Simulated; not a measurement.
# GdNbO4: further runs on a relaxed guess, part 4 of 4

This session takes a relaxed cell of GdNbO4 and sets out to compute bands, density of states and charges, tighten the relaxation and compute its phonons.

DFT PBE, scalar-relativistic, plane waves, PAW. The steps go on from the part before.

### Step 5. Changed: mp_grid.grid [9, 9, 9]

input.yaml

```yaml
crystal:
  lattice:
    - [3.6165358736, -5.6209640558, -0.0112531258]
    - [3.6165358736, 5.6209640558, -0.0112531258]
    - [-3.4548208804, 0.0, 3.851945511]
  atoms:
    - { symbol: Gd, position: [0.1278367587, 0.8721632413, 0.75], spin: 7.51 }
    - { symbol: Gd, position: [0.8721632413, 0.1278367587, 0.25], spin: 7.51 }
    - { symbol: Nb, position: [0.6094144656, 0.3905855344, 0.75] }
    - { symbol: Nb, position: [0.3905855344, 0.6094144656, 0.25] }
    - { symbol: O, position: [0.2865042359, 0.219029883, 0.3078160695] }
    - { symbol: O, position: [0.780970117, 0.7134957641, 0.1921839305] }
    - { symbol: O, position: [0.7134957641, 0.780970117, 0.6921839305] }
    - { symbol: O, position: [0.219029883, 0.2865042359, 0.8078160695] }
    - { symbol: O, position: [0.865814843, 0.44883051, 0.6598154538] }
    - { symbol: O, position: [0.55116949, 0.134185157, 0.8401845462] }
    - { symbol: O, position: [0.134185157, 0.55116949, 0.3401845462] }
    - { symbol: O, position: [0.44883051, 0.865814843, 0.1598154538] }
basis:
  ecutwfc: 420
kpoints:
  mp_grid: { grid: [9, 9, 9] }
hamiltonian:
  xc: pbe
scf:
  occupations: { method: gaussian, width: 0.02 }
output:
  forces: true
  eigenvalues: true
  stress: true
magnetization:
  spin_polarized: true
```

Run with:

```
$ dft run input.yaml --threads 4 --pin off --max-ram 8192MiB --backend cpu --events-out ev --progress --plain --runs-dir out
```

What it wrote:

```text
Warning: RAYON_NUM_THREADS=4 ignored (pool sized by the plan → 4); use --threads N
Engine: dft, aarch64-unknown-linux-gnu
Pseudopotentials: kind: paw
Pseudopotential: Gd, paw, valence charge 18, recommended cutoff 420 eV (normal), Gd.paw
Pseudopotential: Nb, paw, valence charge 13, recommended cutoff 420 eV (normal), Nb.paw
Pseudopotential: O, paw, valence charge 6, recommended cutoff 420 eV (normal), O.paw
Functional definition: PBE
  parameter kappa = 0.804
  parameter beta = 0.06672455060314922
  exchange = pbe_x(kappa = kappa, mu = beta*pi^2/3)
  correlation = pbe_c(beta = beta)
Crystal: 12 atoms, lattice volume = 156.171 Å³
Basis set: ecut = 420 eV, 3043 PW (Γ), exchange–correlation on 90×90×72 points (8 copies of the dense FFT grid, shifted against one another)
Bands: 76, of which v1, the nominal top of the filled ones, is band 55 counted from 1 (54 counted from 0)
Symmetry: 4 space group operations
Space group: C2/c (ITA 15), of the structure as read, at distance tolerance 5.4e-5 Å
Magnetic group: BNS 15.85 (UNI 92), of the structure as read, at distance tolerance 5.4e-5 Å
k-points: 205 of 729
Non-local potential: Gd, projectors of the file, l = 0: 3, l = 1: 2, l = 2: 2, l = 3: 3
Non-local potential: Nb, projectors of the file, l = 0: 3, l = 1: 2, l = 2: 2, l = 3: 1
Non-local potential: O, projectors of the file, l = 0: 2, l = 1: 2, l = 2: 1
PAW form: soft (Blöchl's): semilocal exchange-correlation on the pseudo side does not see the compensation charge
PAW one-centre angular grid: Gd, 590 points (default); XC on 64 Gauss nodes
PAW one-centre angular grid: Nb, 590 points (default); XC on 64 Gauss nodes
PAW one-centre angular grid: O, 110 points (default); XC on 64 Gauss nodes
Initial density: superposition of atomic densities (chi_scale 0.1, normalization cell, long waves kept (reshape's long-wave potential 0.01 eV rms))
Starting moments: Σ|m| = 15.02 μB on 2 of 12 sites
Initial wavefunctions: pseudopotential atomic-orbital guess
Functional: x = pbe(κ = 0.804, μ = 0.2195149727645171), c = pbe(β = 0.06672455060314922)
SCF iter   1: F=—  HF=-32331.532971 eV  |F-HF|=—  |Δ(HF+E_count)|=         —  Δρ=5.13e-2 (↑5.13e-2 ↓4.03e-2)  dr2=2.45e1  dr2_m=3.74e-1  M=14.000 μB ∫|m|=14.000 μB  β_m=0.30  ethr=3.10e-3  ⟨swp⟩=6.0  Hψ=112350  notcnv=0  defer=127
Mixer restart at iter 1: flushing history
preconditioner: auto → Resta (q_TF=auto, 2.573 Å⁻¹)  ε∞=5.3  [insulator: Δε(μ)=0.744 eV  Ē_g=14.390 eV  σ=0.020 eV  W_gap=1.00  n_scr=36 (ndim 8)  ℏωp=30.0 eV  f_vac=0.000  D(μ)=0.00/eV (n_scr^D=0)  ε∞_Penn≈5.3]
spin=Collinear: Resta preconditioning applied to the charge; magnetization (m = ρ↑ − ρ↓) channel mixes plain (no charge-response kernel on spin).
SCF iter   2: F=—  HF=-32327.450018 eV  |F-HF|=—  |Δ(HF+E_count)|=    4.08e0  Δρ=3.07e-2 (↑3.07e-2 ↓2.73e-2)  dr2=7.94e0  dr2_m=2.32e-1  M=14.000 μB ∫|m|=14.000 μB  β_m=0.46  ethr=3.10e-3  ⟨swp⟩=3.0  Hψ=64999  notcnv=0  defer=3453
SCF iter   3: F=—  HF=-32325.880988 eV  |F-HF|=—  |Δ(HF+E_count)|=    1.57e0  Δρ=1.33e-2 (↑1.20e-2 ↓1.33e-2)  dr2=5.38e-1  dr2_m=7.64e-2  M=14.000 μB ∫|m|=14.000 μB  β_m=0.56  ethr=3.10e-3  ⟨swp⟩=3.2  Hψ=57008  notcnv=0  defer=3854
SCF iter   4: F=—  HF=-32326.119573 eV  |F-HF|=—  |Δ(HF+E_count)|=   2.39e-1  Δρ=9.13e-3 (↑4.36e-3 ↓9.13e-3)  dr2=1.90e-1  dr2_m=2.55e-2  M=14.000 μB ∫|m|=14.001 μB  β_m=0.74  ethr=4.89e-4  ⟨swp⟩=2.9  Hψ=65672  notcnv=0  defer=3784
SCF iter   5: F=—  HF=-32326.336287 eV  |F-HF|=—  |Δ(HF+E_count)|=   2.17e-1  Δρ=4.45e-3 (↑3.68e-3 ↓4.45e-3)  dr2=5.51e-2  dr2_m=7.37e-3  M=14.000 μB ∫|m|=14.003 μB  β_m=0.87  ethr=1.73e-4  ⟨swp⟩=2.5  Hψ=55259  notcnv=0  defer=3782
SCF iter   6: F=—  HF=-32326.368685 eV  |F-HF|=—  |Δ(HF+E_count)|=   3.24e-2  Δρ=1.20e-3 (↑1.07e-3 ↓1.20e-3)  dr2=8.14e-3  dr2_m=1.71e-4  M=14.000 μB ∫|m|=14.013 μB  β_m=0.81  ethr=5.00e-5  ⟨swp⟩=2.3  Hψ=60635  notcnv=0  defer=3769
SCF iter   7: F=—  HF=-32326.368420 eV  |F-HF|=—  |Δ(HF+E_count)|=   2.65e-4  Δρ=5.33e-4 (↑5.24e-4 ↓5.33e-4)  dr2=1.79e-3  dr2_m=1.46e-5  M=14.000 μB ∫|m|=14.017 μB  β_m=0.76  ethr=7.40e-6  ⟨swp⟩=2.0  Hψ=51373  notcnv=0  defer=3769
SCF iter   8: F=—  HF=-32326.368421 eV  |F-HF|=—  |Δ(HF+E_count)|=   6.77e-7  Δρ=2.15e-4 (↑1.94e-4 ↓2.15e-4)  dr2=2.42e-4  dr2_m=9.46e-6  M=14.000 μB ∫|m|=14.017 μB  β_m=0.88  ethr=1.62e-6  ⟨swp⟩=2.0  Hψ=45446  notcnv=0  defer=3769
SCF iter   9: F=—  HF=-32326.368673 eV  |F-HF|=—  |Δ(HF+E_count)|=   2.52e-4  Δρ=8.64e-5 (↑6.51e-5 ↓8.64e-5)  dr2=5.33e-5  dr2_m=8.45e-7  M=14.000 μB ∫|m|=14.017 μB  β_m=0.94  ethr=2.20e-7  ⟨swp⟩=2.0  Hψ=52888  notcnv=0  defer=3769
SCF iter  10: F=—  HF=-32326.368724 eV  |F-HF|=—  |Δ(HF+E_count)|=   5.17e-5  Δρ=1.54e-5 (↑1.54e-5 ↓1.50e-5)  dr2=2.55e-6  dr2_m=7.78e-9  M=14.000 μB ∫|m|=14.017 μB  β_m=0.97  ethr=4.85e-8  ⟨swp⟩=2.0  Hψ=45053  notcnv=0  defer=3769
SCF iter  11: F=—  HF=-32326.368728 eV  |F-HF|=—  |Δ(HF+E_count)|=   4.08e-6  Δρ=4.22e-6 (↑3.64e-6 ↓4.22e-6)  dr2=1.31e-7  dr2_m=1.41e-9  M=14.000 μB ∫|m|=14.017 μB  β_m=0.99  ethr=2.32e-9  ⟨swp⟩=2.0  Hψ=48210  notcnv=0  defer=3769
SCF iter  12: F=-32326.368729 eV  HF=-32326.368729 eV  |F-HF|=1.71e-8  |Δ(HF+E_count)|=   2.39e-7  Δρ=1.88e-6 (↑1.88e-6 ↓1.10e-6)  dr2=1.35e-8  dr2_m=4.36e-10  M=14.000 μB ∫|m|=14.017 μB  ethr=9.09e-11  ⟨swp⟩=11.2  Hψ=155964  notcnv=0
SCF 1 converged in 12 iterations: F = -32326.368729 eV  dr2 = 1.35e-8
SCF converged after 12 iterations
Magnetization: 14.0000 μB (62.0000 up, 48.0000 down)
Absolute magnetization: 14.0183 μB (∫|ρ↑−ρ↓|, with the PAW one-centre terms)
Spin contamination: 0.0131 ħ² per cell (⟨S²⟩ above its minimum at these occupations)
Per-site moments (μB) at R_I (Å): [(6.831092099526078, 0.9790753394128442), (6.831092099526079, 0.9790753394128442), (0.0037939444446811847, 0.7678261515048362), (0.003793944444680835, 0.7678261515048361), (0.0029120601609132148, 0.7906555805750743), (0.0029120601609129897, 0.7906555805750748), (0.0029120601609131072, 0.7906555805750746), (0.0029120601609134034, 0.7906555805750746), (0.0015550826295412927, 0.7678261515048362), (0.001555082629540851, 0.7678261515048362), (0.0015550826295409614, 0.7678261515048361), (0.0015550826295411507, 0.7678261515048361)]
Free energy (F): -32326.368729 eV
Harris-Foulkes:  -32326.368729 eV  (|F-HF|=1.71e-8)
Internal energy: -32326.368729 eV  (E = F + TS)
E sigma→0 (E₀):  -32326.368729 eV
Fermi energy:    11.505449 eV
--- Per-component energies (eV) ---
  E_band       = -274.498180
  E_kinetic    = 2996.483599
  E_local      = -8257.535671  (includes V_loc(G=0)·N_el)
  E_nonlocal   = 1191.805844
  E_hartree    = 3094.237474
  E_xc         = -1411.941549
  E_vxc        = -1689.719950  (∫ρ·V_xc dr)
  E_paw        = -20306.676684  (= ΣΔE_a)
  E_vpaw       = -704.021757  (= ΣTr[D̂ρ^β])
  E_aug_tail   = 0.019686  (compensation charges beyond the density's cutoff)
  E_ewald      = -9632.761428
  E_smearing   = -0.000000  (= −TS)
  E_closure    = -0.000000  (closes the sum)
  Σ components = -32326.368729   (vs F -32326.368729, Δ=0.00e0)
--- Forces (eV/Å), atoms counted from 1 ---
  atom   1  Gd     0.00000000     0.00064231     0.00000000
  atom   2  Gd     0.00000000    -0.00064231     0.00000000
  atom   3  Nb     0.00000000    -0.00089164     0.00000000
  atom   4  Nb     0.00000000     0.00089164     0.00000000
  atom   5  O     -0.00073313     0.00039176     0.00014762
  atom   6  O      0.00073313     0.00039176    -0.00014762
  atom   7  O      0.00073313    -0.00039176    -0.00014762
  atom   8  O     -0.00073313    -0.00039176     0.00014762
  atom   9  O      0.00070781    -0.00017561     0.00002331
  atom  10  O     -0.00070781    -0.00017561    -0.00002331
  atom  11  O     -0.00070781     0.00017561    -0.00002331
  atom  12  O      0.00070781     0.00017561     0.00002331
  max |Σ_I F_I| component: 2.71e-20 eV/Å
--- Stress (GPa, compression-positive) ---
        0.004597       0.000000      -0.003240
        0.000000       0.004804       0.000000
       -0.003241       0.000000      -0.001237
  P = ⅓ Tr σ = 0.0027 GPa (0.027 kbar)
--- Band table (eV; the first three rows and the last of 410) ---
  k-point 0 ↑: bands = ["-44.3917", "-44.3832", "-32.5176", "-32.4946", "-20.7228", "-20.6888", "-20.6863", "-20.6216", "-20.6098", "-20.6012", "-10.4310", "-10.2296", "-10.1985", "-10.1888", "-10.1181", "-9.8617", "-7.1901", "-6.2569", "-5.9629", "-5.8521", "-5.7950", "-5.7343", "-5.6705", "-5.6195", "5.5746", "5.6537", "5.7455", "5.8333", "5.8962", "6.0563", "6.6272", "6.7464", "7.1186", "7.3470", "7.4459", "7.4805", "7.5429", "7.5476", "7.6649", "7.7721", "7.8130", "7.8804", "7.9149", "7.9352", "7.9966", "8.0416", "8.0520", "8.2014", "8.2548", "8.2557", "8.3050", "8.4469", "8.5253", "8.5819", "8.6013", "8.8043", "8.9318", "8.9708", "9.4478", "9.4958", "9.6476", "9.8940", "13.7989", "14.1454", "14.1803", "14.3712", "14.9594", "15.4312", "15.5181", "16.0406", "16.0553", "16.3247", "16.4719", "16.7190", "16.7390", "17.1840"]
  k-point 1 ↑: bands = ["-44.3914", "-44.3835", "-32.5169", "-32.4953", "-20.7230", "-20.6971", "-20.6772", "-20.6226", "-20.6094", "-20.6014", "-10.4342", "-10.2378", "-10.2109", "-10.1711", "-10.1362", "-9.8616", "-7.0833", "-6.2128", "-6.0099", "-5.9352", "-5.8208", "-5.7985", "-5.6081", "-5.5941", "5.5041", "5.5834", "5.7454", "5.9734", "6.0892", "6.1338", "6.6783", "6.7856", "7.0107", "7.0830", "7.4097", "7.4885", "7.5093", "7.5568", "7.6495", "7.7910", "7.8346", "7.8818", "7.9150", "7.9479", "8.0175", "8.0183", "8.0545", "8.1757", "8.2296", "8.2486", "8.3430", "8.4561", "8.5191", "8.5382", "8.6896", "8.7541", "8.9719", "9.0908", "9.4562", "9.5283", "9.5551", "9.7921", "13.8492", "14.0661", "14.3043", "14.3922", "15.1116", "15.2124", "15.7417", "15.9185", "16.0614", "16.2233", "16.5554", "16.7279", "16.8416", "17.2476"]
  k-point 2 ↑: bands = ["-44.3907", "-44.3842", "-32.5149", "-32.4973", "-20.7232", "-20.7055", "-20.6666", "-20.6258", "-20.6085", "-20.6018", "-10.4373", "-10.2736", "-10.2192", "-10.1791", "-10.1132", "-9.8668", "-6.8152", "-6.2466", "-6.1359", "-6.0079", "-5.8708", "-5.8543", "-5.5888", "-5.5219", "5.5177", "5.6182", "5.8023", "6.1433", "6.1784", "6.4898", "6.6969", "6.7198", "6.8084", "6.8820", "7.3687", "7.4172", "7.4641", "7.5929", "7.6627", "7.7422", "7.8232", "7.8652", "7.9169", "7.9719", "7.9923", "8.0362", "8.0533", "8.1957", "8.2107", "8.2429", "8.3126", "8.4862", "8.5171", "8.5668", "8.7909", "8.7926", "9.0419", "9.1182", "9.2724", "9.4438", "9.5168", "9.6581", "13.8709", "13.9296", "14.4233", "14.5190", "14.9858", "15.4380", "15.6818", "15.7671", "16.0831", "16.3842", "16.4597", "16.9487", "17.0265", "17.1158"]
  k-point 204 ↓: bands = ["-44.3827", "-44.3815", "-29.4597", "-29.4587", "-20.7108", "-20.7043", "-20.6553", "-20.6466", "-20.5904", "-20.5898", "-8.6749", "-8.6371", "-8.4282", "-8.3316", "-7.9106", "-7.8416", "-6.4801", "-6.3765", "-6.1488", "-6.0303", "-5.5894", "-5.4940", "-5.0234", "-4.9656", "5.8133", "5.8846", "6.1630", "6.2778", "6.5255", "6.6415", "6.8082", "6.8800", "7.0995", "7.4128", "7.4677", "7.5375", "7.6804", "7.7508", "8.0243", "8.1584", "8.4902", "8.5302", "8.7380", "8.8408", "9.1976", "9.3045", "9.3946", "9.4327", "13.1907", "13.2045", "13.2237", "13.2465", "13.2667", "13.2694", "13.2785", "13.2931", "13.3142", "13.3394", "13.3570", "13.3633", "13.4631", "13.4778", "13.8556", "13.9330", "14.5575", "14.5885", "15.3920", "15.4332", "16.0070", "16.1158", "16.4060", "16.4488", "17.1247", "17.2841", "18.0546", "18.1809"]
```

Wall time 1.8 min (4 threads of Arm Neoverse V2, shared host); peak memory 2.9 GiB.

| run | ending | energy change | pressure (GPa) | gap (eV) | abs. moment (μB) | force (eV/Å) | cycles | time |
| --- | --- | --- | --- | --- | --- | --- | --- | --- |
| step 4 | converged | 0 | 0.0 | 3.23 | 14.02 | 0.00 | - | 2.3 min |
| variant | converged | 0.0 meV/atom | 0.0 | 3.22 | 14.02 | 0.00 | 12 | 1.8 min |

Changing the k-point mesh hardly moves the energy: 0.0 meV/atom.

### Step 6. Phonons at the zone centre

input.yaml

```yaml
crystal:
  lattice:
    - [3.6165358736, -5.6209640558, -0.0112531258]
    - [3.6165358736, 5.6209640558, -0.0112531258]
    - [-3.4548208804, 0.0, 3.851945511]
  atoms:
    - { symbol: Gd, position: [0.1278367587, 0.8721632413, 0.75], spin: 7.51 }
    - { symbol: Gd, position: [0.8721632413, 0.1278367587, 0.25], spin: 7.51 }
    - { symbol: Nb, position: [0.6094144656, 0.3905855344, 0.75] }
    - { symbol: Nb, position: [0.3905855344, 0.6094144656, 0.25] }
    - { symbol: O, position: [0.2865042359, 0.219029883, 0.3078160695] }
    - { symbol: O, position: [0.780970117, 0.7134957641, 0.1921839305] }
    - { symbol: O, position: [0.7134957641, 0.780970117, 0.6921839305] }
    - { symbol: O, position: [0.219029883, 0.2865042359, 0.8078160695] }
    - { symbol: O, position: [0.865814843, 0.44883051, 0.6598154538] }
    - { symbol: O, position: [0.55116949, 0.134185157, 0.8401845462] }
    - { symbol: O, position: [0.134185157, 0.55116949, 0.3401845462] }
    - { symbol: O, position: [0.44883051, 0.865814843, 0.1598154538] }
basis:
  ecutwfc: 420
kpoints:
  mp_grid: { grid: [6, 6, 6] }
hamiltonian:
  xc: pbe
scf:
  occupations: { method: gaussian, width: 0.02 }
output:
  eigenvalues: true
  populations: true
magnetization:
  spin_polarized: true
phonons:
  method: dfpt
  dielectric: true
  rigid_motions: translations
```

Run with:

```
$ dft run input.yaml --threads 4 --pin off --max-ram 8192MiB --backend cpu --events-out ev --progress --plain --runs-dir out
```

What it wrote:

```text
Warning: RAYON_NUM_THREADS=4 ignored (pool sized by the plan → 4); use --threads N
Gd: projections on atomic orbitals take those of the free atom [Kr 4d10] 4f7 5s2 5p6 5d1 6s2, of charge +0.00 (hamiltonian.pseudopotentials.projection_atoms); the dataset's partial waves leave at most 2.5e-4 of an orbital's norm unspanned inside its sphere
[... 10 set-up lines as earlier in the session ...]
Crystal: 12 atoms, lattice volume = 156.171 Å³
Basis set: ecut = 420 eV, 3043 PW (Γ), exchange–correlation on 90×90×72 points (8 copies of the dense FFT grid, shifted against one another)
Bands: 76, of which v1, the nominal top of the filled ones, is band 55 counted from 1 (54 counted from 0)
[... 2 set-up lines as earlier in the session ...]
Magnetic group: BNS 15.85 (UNI 92), of the structure as read, at distance tolerance 5.4e-5 Å
k-points: 68 of 216
[... 8 set-up lines as earlier in the session ...]
Starting moments: Σ|m| = 15.02 μB on 2 of 12 sites
[... 2 set-up lines as earlier in the session ...]
SCF 1 converged in 12 iterations: F = -32326.368564 eV  dr2 = 1.38e-8
a single point of the input's cell can leave the moments in the input for a lower state (scf.lower_state_search): this run first made a single point of its cell. This run's own SCFs start from the density of the state that the single point found, with the moments in the input. The single point stayed on the moments in the input.
k-points: 112 of 216 (irreducible under 1 space group operation, time reversal used)
[... 1 set-up line as earlier in the session ...]
Stability of the state it starts from, as read at its close in the collinear treatment: not read negative (Ritz values of 1 − χ₀K, real part plus size of imaginary part, from 0.82 to 0.93, by its mixing steps under the symmetry group of the SCF that read it); its run was given moments
Starting moments: Σ|m| = 15.02 μB on 2 of 12 sites; this step starts from the density that it was given
iter 1 solved again at ethr=3.32e-8 eV; its pass at ethr=3.10e-3 eV (dr2=3.65e-5 eV) is discarded
SCF iter   1: F=—  HF=-32326.368631 eV  |F-HF|=—  |Δ(HF+E_count)|=         —  Δρ=1.92e-6 (↑1.92e-6 ↓1.06e-6)  dr2=1.21e-8  dr2_m=8.04e-10  M=14.000 μB ∫|m|=14.017 μB  β_m=0.65  ethr=3.32e-8  ⟨swp⟩=4.0  Hψ=120785  notcnv=0
preconditioner: auto → Resta (q_TF=auto, 2.573 Å⁻¹)  ε∞=6.6  [insulator: Δε(μ)=3.227 eV  Ē_g=11.929 eV  σ=0.020 eV  W_gap=1.00  n_scr=36 (ndim 8)  ℏωp=28.2 eV  f_vac=0.036  D(μ)=0.00/eV (n_scr^D=0)  ε∞_Penn≈6.6]
spin=Collinear: Resta preconditioning applied to the charge; magnetization (m = ρ↑ − ρ↓) channel mixes plain (no charge-response kernel on spin).
SCF iter   2: F=—  HF=-32326.368564 eV  |F-HF|=—  |Δ(HF+E_count)|=   6.65e-5  Δρ=8.53e-7 (↑8.53e-7 ↓5.82e-7)  dr2=4.10e-9  dr2_m=8.63e-11  M=14.000 μB ∫|m|=14.017 μB  β_m=0.39  ethr=1.10e-11  ⟨swp⟩=3.6  Hψ=40879  notcnv=0
SCF iter   3: F=—  HF=-32326.368564 eV  |F-HF|=—  |Δ(HF+E_count)|=   1.51e-9  Δρ=4.56e-7 (↑4.54e-7 ↓4.56e-7)  dr2=2.10e-9  dr2_m=9.66e-12  M=14.000 μB ∫|m|=14.017 μB  β_m=0.69  ethr=3.72e-12  ⟨swp⟩=2.0  Hψ=25536  notcnv=0
SCF iter   4: F=—  HF=-32326.368564 eV  |F-HF|=—  |Δ(HF+E_count)|=   3.27e-9  Δρ=1.94e-7 (↑1.94e-7 ↓1.87e-7)  dr2=1.79e-10  dr2_m=1.17e-11  M=14.000 μB ∫|m|=14.017 μB  β_m=0.63  ethr=1.91e-12  ⟨swp⟩=2.0  Hψ=26030  notcnv=0
SCF iter   5: F=-32326.368564 eV  HF=-32326.368564 eV  |F-HF|=7.28e-12  |Δ(HF+E_count)|=  4.73e-11  Δρ=1.21e-7 (↑9.09e-8 ↓1.21e-7)  dr2=3.71e-11  dr2_m=4.42e-12  M=14.000 μB ∫|m|=14.017 μB  ethr=1.00e-12  ⟨swp⟩=5.1  Hψ=80884  notcnv=0
SCF 2 converged in 5 iterations: F = -32326.368564 eV  dr2 = 3.71e-11
NSCF: frozen V_eff on 4 k-points
DFPT response loops at Γ: preconditioner auto → Resta (q_TF=auto, 2.573 Å⁻¹)  ε∞=4.3 (no band partly filled); β = 1.00, the filter's whole step (`scf.mixing.beta` (0.30) is not read by the response loops at its default; to damp them type it under 1.00, their step now; it binds the ground state too); Broyden in place of MSR1
the response loops of the zone centre start from zero, take more passes and end by a threshold: the memory limit or budget leaves too little room for the subspace of the ground state's own states beside the solves, or none could be made (phonons.method)
```

It took 36 min on 4 threads of Arm Neoverse V2, shared host.

It was stopped at the time limit.

### Step 7. Outcome

What follows sums up all 4 parts.

```
quantity                          value
     gap  3.23 eV, indirect on the path
```

In words: It has a gap of 3.23 eV, with the valence top at Γ and the conduction bottom between Γ and A on the path. Of the projected weight, the top eV of the valence band is O 2p (89 %), and the lowest eV of the conduction band Gd 4f (76 %). A measured direct gap of GdNbO4 is 4.93 eV (direct; 300 K; powder; “Accurate Determination of the Band-Gap Energy of the Rare-Earth Niobate Series”, 2024, arxiv:2401.13477); the calculated 3.31 eV misses it by -1.62 eV. It is a Kohn-Sham gap, without spin-orbit coupling. Semilocal functionals usually fall short of measured gaps. The two spin channels have gaps of 3.66 and 3.31 eV. Spin-orbit coupling is left out, which matters for the bands of Gd. The open f shell has no Hubbard U here, which places its levels poorly. Other magnetic orders were not searched.
